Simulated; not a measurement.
**ZrAu: from a guess to a relaxed structure**

The task: take a trial cell of ZrAu to zero force and stress.

Program: an electronic-structure code. Level of theory: DFT PBE, scalar-relativistic, plane waves, PAW. These are calculated values, not measurements.

2 further runs of the same task are left out: 1 that didn't finish, 1 set aside as unsound or not needed.

## (1) The system as given

Symmetry: Pmmm, No. 47, orthorhombic system. The conventional cell has a = 3.166 Å, b = 5.037 Å, c = 14.000 Å, α = 90.00°, β = 90.00°, γ = 90.00°. Zr (site symmetry mmm) is surrounded by 4 Au at 2.97 Å and 2 Zr at 3.17 Å. Au (site symmetry mmm) is surrounded by 4 Zr at 2.97 Å and 2 Au at 3.17 Å.

Coordinates:

```
CELL_PARAMETERS angstrom
3.16566 0.00000 0.00000
0.00000 5.03672 0.00000
0.00000 0.00000 14.00000
ATOMIC_POSITIONS crystal
Zr 0.50000 0.50000 0.50000
Au 0.00000 0.00000 0.50000
```

The cell is invented: thin slice cut from a crystal along (101). Its size is a rough estimate.

Only a and b are periodic; c spans vacuum, so the box's volume, pressure and space group aren't properties of the sheet.

## (2) A first look at the guess

Contents of input.yaml:

```yaml
crystal:
  lattice:
    - [3.165656, 0.0, 0.0]
    - [0.0, 5.036718, 0.0]
    - [0.0, 0.0, 14.0]
  atoms:
    - { symbol: Zr, position: [0.5, 0.5, 0.5] }
    - { symbol: Au, position: [0.0, 0.0, 0.5] }
  periodic: [true, true, false]
basis:
  ecutwfc: 420
kpoints:
  mp_grid: { grid: [6, 4, 1] }
hamiltonian:
  xc: pbe
scf:
  occupations: { method: gaussian, width: 0.1 }
  lower_state_search: "off"
output:
  forces: true
  stress: true
  eigenvalues: true
```

Started as:

```console
$ dft run input.yaml --threads 1 --pin off --max-ram 2048MiB --backend cpu --events-out ev --progress --plain --runs-dir out
```

Log, cut to the lines that bear on the results:

```text
Warning: crystal.periodic: the lattice vector that does not repeat stood 0.000° off the slab's normal, 14.000 Å along it as the deck builds it. The run solves the slab on a vector along the normal, 23.800 Å long, with every atom where it was (on the deck's vector they left 14.00 Å outside [...]
Warning: RAYON_NUM_THREADS=1 ignored (pool sized by the plan → 1); use --threads N
[...]
Pseudopotentials: kind: paw
Pseudopotential: Zr, paw, valence charge 12, recommended cutoff 420 eV (normal), Zr.paw
Pseudopotential: Au, paw, valence charge 19, recommended cutoff 420 eV (normal), Au.paw
Functional definition: PBE
[...]
Crystal: 2 atoms, lattice volume = 379.479 Å³
Basis set: ecut = 420 eV, 7405 PW (Γ), exchange–correlation on 48×72×320 points (8 copies of the dense FFT grid, shifted against one another)
[...]
k-points: 12 of 24
[...]
SCF iter   1: F=—  HF=-17331.194679 eV  |F-HF|=—  |Δ(HF+E_count)|=         —  Δρ=3.66e-3  dr2=5.63e-2  ethr=1.77e-3  ⟨swp⟩=11.1  Hψ=1734  notcnv=0
[...]
SCF iter   8: F=-17331.192812 eV  HF=-17331.192812 eV  |F-HF|=1.62e-7  |Δ(HF+E_count)|=   2.01e-6  Δρ=3.79e-6  dr2=6.55e-8  ethr=3.23e-10  ⟨swp⟩=9.8  Hψ=1616  notcnv=0
[...]
SCF converged after 8 iterations
Free energy (F): -17331.192812 eV
[...]
E sigma→0 (E₀):  -17331.182733 eV
Entropy (-TS):   -0.020158 eV (-10.079 meV/atom)
Fermi energy:    -3.880599 eV
[...]
--- Forces (eV/Å), atoms counted from 1 ---
  atom   1  Zr    -0.00000000     0.00000000     0.00000000
  atom   2  Au     0.00000000     0.00000000     0.00000000
[...]
--- 2D stress c σ (N/m, compression-positive) ---
       -4.194343       0.000000       0.000000
        0.000000      -5.488022       0.000000
        0.000000       0.000000       0.000000
  P = ½ c Tr σ = -4.8412 N/m
--- Band table (eV; the first three rows and the last of 12) ---
[... band rows left out ...]
[...]
```

Wall time 6.5 s (1 thread of Arm Neoverse V1, shared host); peak memory 0.52 GiB.

The probe gives largest force 0.00 eV/Å, gap on this mesh none (metal). A cheap, loose relaxation comes first.

(Part 1 of 3 ends here.)
